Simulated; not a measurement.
# Mg: energies, forces and stress near the listed structure

Aim: see how energy, forces, stress and gap of Mg answer to further strains and shifts, swapped elements. Nothing is relaxed unless a step says so.

Program: an electronic-structure code. Level of theory: DFT PBE, scalar-relativistic, plane waves, PAW. These are calculated values, not measurements.

## 1. The structure to begin with

It takes space group R-3m (No. 166, trigonal). Conventional cell: a = 3.185 Å, b = 3.185 Å, c = 23.100 Å, α = 90.00°, β = 90.00°, γ = 120.00°. Around Mg (site symmetry -3m) lie 12 Mg at 3.16 to 3.19 Å. Mg (site symmetry 3m) is surrounded by 12 Mg at 3.15 to 3.19 Å.

Coordinates:

```
CELL_PARAMETERS angstrom
1.59269 0.91954 7.69988
-1.59269 0.91954 7.69988
0.00000 -1.83908 7.69988
ATOMIC_POSITIONS crystal
Mg 0.00000 0.00000 0.00000
Mg 0.22194 0.22194 0.22193
Mg 0.77806 0.77806 0.77807
```

The structure comes from the Materials Project (structure only).

## 2. A distortion of lower symmetry

Against the listed cell: strain xx, yy, zz, yz, xz, xy = +0.5, +2.1, -4.7, -3.4, +0.0, +0.0 %; atoms moved by 0.03 Å root mean square, at most 0.03 Å.

The input, input.yaml:

```yaml
crystal:
  lattice:
    - [1.6008489091, 0.6806518457, 7.3072370268]
    - [-1.6008489091, 0.6806518457, 7.3072370268]
    - [0.0, -2.1356033554, 7.3997062197]
  atoms:
    - { symbol: Mg, position: [-0.0047682833, -0.0047682833, 0.0059537284] }
    - { symbol: Mg, position: [0.2221761075, 0.2221761075, 0.2252797927] }
    - { symbol: Mg, position: [0.7825921758, 0.7825921758, 0.7687664789] }
basis:
  ecutwfc: 420
kpoints:
  mp_grid: { grid: [14, 14, 14] }
hamiltonian:
  xc: pbe
scf:
  occupations: { method: gaussian, width: 0.1 }
output:
  forces: true
  stress: true
  eigenvalues: true
```

Command:

```
$ dft run input.yaml --threads 1 --pin off --max-ram 1331MiB --backend cpu --events-out ev --progress --plain --runs-dir out
```

The program printed, shortened:

```text
Warning: RAYON_NUM_THREADS=1 ignored (pool sized by the plan → 1); use --threads N
[...]
Pseudopotentials: kind: paw
Pseudopotential: Mg, paw, valence charge 10, recommended cutoff 420 eV (normal), Mg.paw
Functional definition: PBE
[...]
Crystal: 3 atoms, lattice volume = 66.089 Å³
Basis set: ecut = 420 eV, 1303 PW (Γ), FFT grids on a1−a2, a1−a3, a1, exchange–correlation on 48×48×108 points (8 copies of the dense FFT grid, shifted against one another)
Bands: 19, of which v1, the nominal top of the filled ones, is band 15 counted from 1 (14 counted from 0)
Symmetry: 2 space group operations
Space group: Cm (ITA 8), of the structure as read, at distance tolerance 4.0e-5 Å
k-points: 744 of 2744 (time reversal used)
[...]
SCF iter   1: F=—  HF=-5771.319766 eV  |F-HF|=—  |Δ(HF+E_count)|=         —  Δρ=8.29e-4  dr2=9.82e-4  ethr=1.77e-3  ⟨swp⟩=5.0  Hψ=60534  notcnv=0
[...]
SCF iter   6: F=-5771.318897 eV  HF=-5771.318897 eV  |F-HF|=1.93e-8  |Δ(HF+E_count)|=   3.62e-8  Δρ=6.60e-6  dr2=2.65e-8  ethr=3.33e-10  ⟨swp⟩=4.6  Hψ=46176  notcnv=0
[...]
SCF converged after 6 iterations
Free energy (F): -5771.318897 eV
[...]
E sigma→0 (E₀):  -5771.315669 eV
Entropy (-TS):   -0.006456 eV (-2.152 meV/atom)
Fermi energy:    6.012294 eV
[...]
--- Forces (eV/Å), atoms counted from 1 ---
  atom   1  Mg    -0.00000000     0.04035433     0.17456522
  atom   2  Mg     0.00000000     0.01497112    -0.16242306
  atom   3  Mg    -0.00000000    -0.05532522    -0.01214034
[...]
--- Stress (GPa, compression-positive) ---
        0.668443       0.000000      -0.000000
        0.000000       0.548078       1.727398
       -0.000000       1.727399       4.886955
  P = ⅓ Tr σ = 2.0345 GPa (20.345 kbar)
--- Band table (eV; the first three rows and the last of 744) ---
  k-point 0: bands = ["-69.9587", "-69.9390", "-69.9299", "-36.7206", "-36.7042", "-36.7016", "-36.7003", "-36.6814", "-36.6812", "-36.6740", "-36.6697", "-36.6694", "-1.1170", "1.6288", "1.6877", "9.5913", "9.6232", "16.3574", "16.4122"]
[...]
```

Run time: 1.7 min. Hardware: 1 thread of an x86-64 CPU, shared host; peak memory 1 GiB.

## 3. A distortion of lower symmetry

What differs from the listed cell: strain xx, yy, zz, yz, xz, xy = +4.8, +4.8, +1.8, +0.0, +0.0, +0.0 %; atoms moved by 0.15 Å root mean square, at most 0.21 Å.

The input, input.yaml:

```yaml
crystal:
  lattice:
    - [1.6689684449, 0.963579381, 7.8376281321]
    - [-1.6689684449, 0.963579381, 7.8376281321]
    - [0.0, -1.9271587619, 7.8376281321]
  atoms:
    - { symbol: Mg, position: [-0.0050313636, -0.0050313636, -0.0050313636] }
    - { symbol: Mg, position: [0.2311044282, 0.2311044282, 0.2311044282] }
    - { symbol: Mg, position: [0.7739269354, 0.7739269354, 0.7739269354] }
basis:
  ecutwfc: 420
kpoints:
  mp_grid: { grid: [15, 15, 15] }
hamiltonian:
  xc: pbe
scf:
  occupations: { method: gaussian, width: 0.1 }
output:
  forces: true
  stress: true
  eigenvalues: true
```

Command:

```
$ dft run input.yaml --threads 1 --pin off --max-ram 1331MiB --backend cpu --events-out ev --progress --plain --runs-dir out
```

The program printed, shortened:

```text
Warning: RAYON_NUM_THREADS=1 ignored (pool sized by the plan → 1); use --threads N
[...]
[... 3 set-up lines as earlier in the session ...]
[...]
Crystal: 3 atoms, lattice volume = 75.626 Å³
Basis set: ecut = 420 eV, 1527 PW (Γ), FFT grids on a1−a3, a2−a3, a3, exchange–correlation on 48×48×108 points (8 copies of the dense FFT grid, shifted against one another)
Bands: 19, of which v1, the nominal top of the filled ones, is band 15 counted from 1 (14 counted from 0)
Symmetry: 6 space group operations
Space group: R3m (ITA 160), of the structure as read, at distance tolerance 4.2e-5 Å
k-points: 344 of 3375 (time reversal used)
[...]
SCF iter   1: F=—  HF=-5771.215568 eV  |F-HF|=—  |Δ(HF+E_count)|=         —  Δρ=9.46e-4  dr2=2.12e-3  ethr=1.77e-3  ⟨swp⟩=5.1  Hψ=28466  notcnv=0
[...]
SCF iter   6: F=-5771.214609 eV  HF=-5771.214609 eV  |F-HF|=2.15e-8  |Δ(HF+E_count)|=   2.83e-7  Δρ=7.08e-6  dr2=2.65e-8  ethr=3.33e-10  ⟨swp⟩=5.4  Hψ=25050  notcnv=0
[...]
SCF converged after 6 iterations
Free energy (F): -5771.214609 eV
[...]
E sigma→0 (E₀):  -5771.211702 eV
Entropy (-TS):   -0.005813 eV (-1.938 meV/atom)
Fermi energy:    4.905643 eV
[...]
--- Forces (eV/Å), atoms counted from 1 ---
  atom   1  Mg     0.00000000     0.00000000     0.57428030
  atom   2  Mg     0.00000000    -0.00000000    -0.78626466
  atom   3  Mg     0.00000000     0.00000000     0.21198263
[...]
--- Stress (GPa, compression-positive) ---
       -2.589808       0.000000       0.000000
        0.000000      -2.589808       0.000000
        0.000000       0.000000      -0.628615
  P = ⅓ Tr σ = -1.9361 GPa (-19.361 kbar)
--- Band table (eV; the first three rows and the last of 344) ---
  k-point 0: bands = ["-71.3343", "-71.2139", "-71.1214", "-38.0908", "-38.0804", "-38.0804", "-37.9737", "-37.9592", "-37.9592", "-37.8752", "-37.8672", "-37.8672", "-1.6842", "0.6041", "1.0525", "7.6910", "7.9513", "14.8400", "14.8400"]
[...]
```

Run time: 53 s. Hardware: 1 thread of an x86-64 CPU, shared host; peak memory 0.7 GiB.

## 4. A change within a subgroup

Against the listed cell: strain xx, yy, zz, yz, xz, xy = -2.5, +2.0, -5.5, -0.1, -0.2, -3.9 %; atoms moved by 0.03 Å root mean square, at most 0.04 Å.

The input, input.yaml:

```yaml
crystal:
  lattice:
    - [1.498912635, 0.8653700266, 7.2702299555]
    - [-1.6058219533, 0.9897275987, 7.2774926415]
    - [0.0542421574, -1.8855891394, 7.2775026868]
  atoms:
    - { symbol: Mg, position: [0.0, 0.0, 0.0] }
    - { symbol: Mg, position: [0.2321475649, 0.2185810737, 0.2185810737] }
    - { symbol: Mg, position: [0.7678524351, 0.7814189263, 0.7814189263] }
basis:
  ecutwfc: 420
kpoints:
  mp_grid: { grid: [15, 15, 15] }
hamiltonian:
  xc: pbe
scf:
  occupations: { method: gaussian, width: 0.1 }
output:
  forces: true
  stress: true
  eigenvalues: true
```

Command:

```
$ dft run input.yaml --threads 1 --pin off --max-ram 1331MiB --backend cpu --events-out ev --progress --plain --runs-dir out
```

The program printed:

```text
Warning: 2 symmetry operations that the atoms keep within the bar at which the run's group was sought (crystal.symmetry.tolerance 1.0e-5, or twice it) were not taken beside the 2 unitary ones that the detection took (of a slab, those that keep its plane). If the more symmetric cell is meant, write the vectors of crystal.lattice to more decimals, or, with the positions in fractional coordinates, give it by lengths and angles (which lays the cell in the standard orientation, to which the deck's other Cartesian keys then refer), with the lengths that are meant to be equal typed equal, the angles likewise, and each angle that the symmetry fixes typed at its exact value (of a frozen-density pass: in the run whose state it reads). The detection then takes those 2 too, where the atoms keep them as a group. The lattice (crystal.lattice as typed, or as saved on a frozen-density pass laid at its state's geometry) misses each of them by more than the tolerance, the farthest off changing a squared length by the fraction 1.3e-5. The run does not impose them: its cell is that one, or, where this deck is also told that its lattice was moved onto its group, that cell laid onto the operations that were taken. If the cell is strained on purpose, what lies past the tolerance is rightly left out.
Warning: RAYON_NUM_THREADS=1 ignored (pool sized by the plan → 1); use --threads N
basis.fft_grid_basis auto: the FFT boxes are laid along the combinations [[1, 0, -1], [-1, 1, 0], [1, 0, 0]] of the cell's own vectors, 3.107, 3.107 and 7.473 Å long. The dense box has 24×24×50 points. Along the cell's own vectors, as sized, it would have 50×54×54, 5.06 times as many. basis.fft_grid_basis: typed keeps the cell's own vectors: state it where this run's energies or levels are differenced outside the engine with another run's, or held beside a run that keeps those vectors.
Engine: dft, x86_64-unknown-linux-gnu
[... 3 set-up lines as earlier in the session ...]
  parameter kappa = 0.804
  parameter beta = 0.06672455060314922
  exchange = pbe_x(kappa = kappa, mu = beta*pi^2/3)
  correlation = pbe_c(beta = beta)
Crystal: 3 atoms, lattice volume = 63.443 Å³
Basis set: ecut = 420 eV, 1259 PW (Γ), FFT grids on a1−a3, −a1+a2, a1, exchange–correlation on 48×48×100 points (8 copies of the dense FFT grid, shifted against one another)
Bands: 19, of which v1, the nominal top of the filled ones, is band 15 counted from 1 (14 counted from 0)
[... 1 set-up line as earlier in the session ...]
k-points: 1688 of 3375
Non-local potential: Mg, projectors of the file, l = 0: 3, l = 1: 2, l = 2: 1
PAW form: soft (Blöchl's): semilocal exchange-correlation on the pseudo side does not see the compensation charge
PAW one-centre angular grid: Mg, 110 points (default); XC on 64 Gauss nodes
Initial density: superposition of atomic densities (neutral atoms: chi_scale 0, normalization atom), corrected by the library's trained network
Initial wavefunctions: pseudopotential atomic-orbital guess
Functional: x = pbe(κ = 0.804, μ = 0.2195149727645171), c = pbe(β = 0.06672455060314922)
SCF iter   1: F=—  HF=-5771.266382 eV  |F-HF|=—  |Δ(HF+E_count)|=         —  Δρ=8.75e-4  dr2=7.26e-4  ethr=1.77e-3  ⟨swp⟩=5.0  Hψ=137774  notcnv=0
preconditioner: auto → Kerker (q_TF=auto, 2.408 Å⁻¹)  [metal: Δε(μ)=0.007 eV  Ē_g=6.097 eV  σ=0.100 eV  W_gap=0.04  n_scr=12 (ndim 8)  ℏωp=11.4 eV  f_vac=0.000  D(μ)=1.26/eV (n_scr^D=4)]
SCF iter   2: F=—  HF=-5771.265652 eV  |F-HF|=—  |Δ(HF+E_count)|=   7.30e-4  Δρ=5.78e-4  dr2=3.22e-4  ethr=2.42e-6  ⟨swp⟩=2.6  Hψ=67801  notcnv=0
SCF iter   3: F=—  HF=-5771.265656 eV  |F-HF|=—  |Δ(HF+E_count)|=   3.83e-6  Δρ=2.01e-4  dr2=1.72e-5  ethr=1.07e-6  ⟨swp⟩=2.6  Hψ=52088  notcnv=0
SCF iter   4: F=—  HF=-5771.265636 eV  |F-HF|=—  |Δ(HF+E_count)|=   2.04e-5  Δρ=8.69e-5  dr2=2.92e-6  ethr=5.74e-8  ⟨swp⟩=2.0  Hψ=51412  notcnv=0
SCF iter   5: F=—  HF=-5771.265634 eV  |F-HF|=—  |Δ(HF+E_count)|=   1.46e-6  Δρ=1.47e-5  dr2=1.23e-7  ethr=9.72e-9  ⟨swp⟩=2.1  Hψ=53129  notcnv=0
SCF iter   6: F=-5771.265634 eV  HF=-5771.265634 eV  |F-HF|=8.68e-9  |Δ(HF+E_count)|=   6.32e-8  Δρ=5.30e-6  dr2=1.75e-8  ethr=3.33e-10  ⟨swp⟩=4.2  Hψ=96953  notcnv=0
SCF 1 converged in 6 iterations: F = -5771.265634 eV  dr2 = 1.75e-8
SCF converged after 6 iterations
Free energy (F): -5771.265634 eV
Harris-Foulkes:  -5771.265634 eV  (|F-HF|=8.68e-9)
Internal energy: -5771.259315 eV  (E = F + TS)
E sigma→0 (E₀):  -5771.262474 eV
Entropy (-TS):   -0.006320 eV (-2.107 meV/atom)
Fermi energy:    6.332062 eV
--- Per-component energies (eV) ---
  E_band       = -1049.430799
  E_kinetic    = 226.276981
  E_local      = -4769.177546  (includes V_loc(G=0)·N_el)
  E_nonlocal   = 287.146621
  E_hartree    = 1700.434803
  E_xc         = -86.300948
  E_vxc        = -111.381816  (∫ρ·V_xc dr)
  E_paw        = -876.819575  (= ΣΔE_a)
  E_vpaw       = -83.161586  (= ΣTr[D̂ρ^β])
  E_aug_tail   = -0.000008  (compensation charges beyond the density's cutoff)
  E_ewald      = -2252.819642
  E_smearing   = -0.006320  (= −TS)
  E_closure    = -0.000000  (closes the sum)
  Σ components = -5771.265634   (vs F -5771.265634, Δ=0.00e0)
--- Forces (eV/Å), atoms counted from 1 ---
  atom   1  Mg     0.00000000     0.00000000     0.00000000
  atom   2  Mg    -0.15015029    -0.08669064    -0.14859855
  atom   3  Mg     0.15015029     0.08669064     0.14859855
  max |Σ_I F_I| component: 0.00e0 eV/Å
--- Stress (GPa, compression-positive) ---
        4.042835       1.936890       0.345348
        1.936890       1.806230       0.199554
        0.345348       0.199554       6.073215
  P = ⅓ Tr σ = 3.9741 GPa (39.741 kbar)
--- Band table (eV; the first three rows and the last of 1688) ---
  k-point 0: bands = ["-69.5409", "-69.5381", "-69.5101", "-36.3076", "-36.2964", "-36.2825", "-36.2793", "-36.2781", "-36.2743", "-36.2532", "-36.2512", "-36.2456", "-0.9436", "1.8443", "1.8927", "9.8971", "9.9295", "16.4239", "16.5755"]
  k-point 1: bands = ["-69.5408", "-69.5381", "-69.5100", "-36.3075", "-36.2965", "-36.2830", "-36.2801", "-36.2786", "-36.2749", "-36.2535", "-36.2518", "-36.2461", "-0.8567", "1.8300", "2.0741", "9.7574", "10.2083", "14.9172", "15.7029"]
  k-point 2: bands = ["-69.5405", "-69.5379", "-69.5098", "-36.3071", "-36.2970", "-36.2842", "-36.2822", "-36.2799", "-36.2760", "-36.2550", "-36.2531", "-36.2473", "-0.5967", "1.9626", "2.4419", "9.7311", "10.6297", "12.9709", "13.9621"]
  k-point 1687: bands = ["-69.5368", "-69.5364", "-69.5074", "-36.3147", "-36.3074", "-36.2958", "-36.2938", "-36.2903", "-36.2885", "-36.2692", "-36.2602", "-36.2582", "3.8301", "5.0566", "5.2581", "7.2732", "7.7560", "8.4518", "11.8242"]
```

It took 2.3 min on 1 thread of an x86-64 CPU, shared host.

The SCF converged, but the job hit its time limit in the analysis after it, so its record is incomplete and it isn't used below.

## 5. Substitution of an element, cell strained: Mg → Ba, first probe

The change: Ba takes all sites of Mg, and lengths are scaled by 1.315 as a first guess of the size; strain xx, yy, zz, yz, xz, xy = -3.1, -3.1, +2.9, +0.0, +0.0, +0.0 %; atoms moved by 0.06 Å root mean square, at most 0.07 Å.

The input, input.yaml:

```yaml
crystal:
  lattice:
    - [2.0286534471, 1.1712436138, 10.4149920146]
    - [-2.0286534471, 1.1712436138, 10.4149920146]
    - [0.0, -2.3424872276, 10.4149920146]
  atoms:
    - { symbol: Ba, position: [0.0, 0.0, 0.0] }
    - { symbol: Ba, position: [0.2251167962, 0.2251167962, 0.2251167962] }
    - { symbol: Ba, position: [0.7748832038, 0.7748832038, 0.7748832038] }
basis:
  ecutwfc: 420
kpoints:
  mp_grid: { grid: [6, 6, 6] }
hamiltonian:
  xc: pbe
scf:
  occupations: { method: gaussian, width: 0.1 }
output:
  forces: true
  stress: true
  eigenvalues: true
```

Command:

```
$ dft run input.yaml --threads 1 --pin off --max-ram 1331MiB --backend cpu --events-out ev --progress --plain --runs-dir out
```

The program printed, shortened:

```text
Warning: RAYON_NUM_THREADS=1 ignored (pool sized by the plan → 1); use --threads N
[...]
[... 1 set-up line as earlier in the session ...]
Pseudopotential: Ba, paw, valence charge 10, recommended cutoff 420 eV (normal), Ba.paw
[... 1 set-up line as earlier in the session ...]
[...]
Crystal: 3 atoms, lattice volume = 148.479 Å³
Basis set: ecut = 420 eV, 2897 PW (Γ), FFT grids on a1−a3, a2−a3, a3, exchange–correlation on 60×60×144 points (8 copies of the dense FFT grid, shifted against one another)
Bands: 19, of which v1, the nominal top of the filled ones, is band 15 counted from 1 (14 counted from 0)
Symmetry: 12 space group operations
Space group: R-3m (ITA 166), of the structure as read, at distance tolerance 5.3e-5 Å
k-points: 32 of 216
[...]
SCF iter   1: F=—  HF=-17848.191353 eV  |F-HF|=—  |Δ(HF+E_count)|=         —  Δρ=2.14e-3  dr2=4.76e-2  ethr=1.77e-3  ⟨swp⟩=6.3  Hψ=3267  notcnv=0
[...]
SCF iter   6: F=-17848.188195 eV  HF=-17848.188195 eV  |F-HF|=7.91e-9  |Δ(HF+E_count)|=   3.70e-7  Δρ=5.33e-6  dr2=6.98e-8  ethr=3.33e-10  ⟨swp⟩=5.6  Hψ=3535  notcnv=0
[...]
SCF converged after 6 iterations
Free energy (F): -17848.188195 eV
[...]
E sigma→0 (E₀):  -17848.174218 eV
Entropy (-TS):   -0.027955 eV (-9.318 meV/atom)
Fermi energy:    7.914399 eV
[...]
--- Forces (eV/Å), atoms counted from 1 ---
  atom   1  Ba    -0.00000000     0.00000000    -0.00000000
  atom   2  Ba     0.00000000     0.00000000    -0.24879969
  atom   3  Ba     0.00000000    -0.00000000     0.24879969
[...]
--- Stress (GPa, compression-positive) ---
        3.356081       0.000000      -0.000000
        0.000000       3.356081      -0.000000
       -0.000000      -0.000000       2.077073
  P = ⅓ Tr σ = 2.9297 GPa (29.297 kbar)
--- Band table (eV; the first three rows and the last of 32) ---
  k-point 0: bands = ["-20.6548", "-20.6090", "-20.5362", "-6.1531", "-6.0687", "-5.4522", "-5.4522", "-5.4447", "-5.4447", "-5.4165", "-5.3466", "-5.3466", "5.0962", "6.6057", "6.6329", "8.8207", "9.2000", "9.6151", "9.8600"]
[...]
```

It took 9.6 s on 1 thread of an x86-64 CPU, shared host; peak memory 0.42 GiB.

## 6. Summary of results

| step | case | energy (meV/atom) | pressure (GPa) | largest force (eV/Å) | gap on the mesh (eV) |
| --- | --- | --- | --- | --- | --- |
| 2 | a distortion of lower symmetry | +0.0 | 2.0 | 0.18 | 0.00 |
| 3 | a distortion of lower symmetry | +34.7* | -1.9 | 0.79 | 0.00 |
| 4 | a change within a subgroup | timeout |  |  |  |

Energies are counted from step 2, with the smearing taken to zero; a star marks another k mesh, which can shift energies by itself, so starred rows don't rank against the others. A gap of 0.00 means none on the mesh at this level.

What this shows: Among the distorted cells of the listed formula and level the largest force, 0.79 eV/Å, acts on Mg2 in step 3. The distorted cells of the listed formula and level show no gap on the mesh.
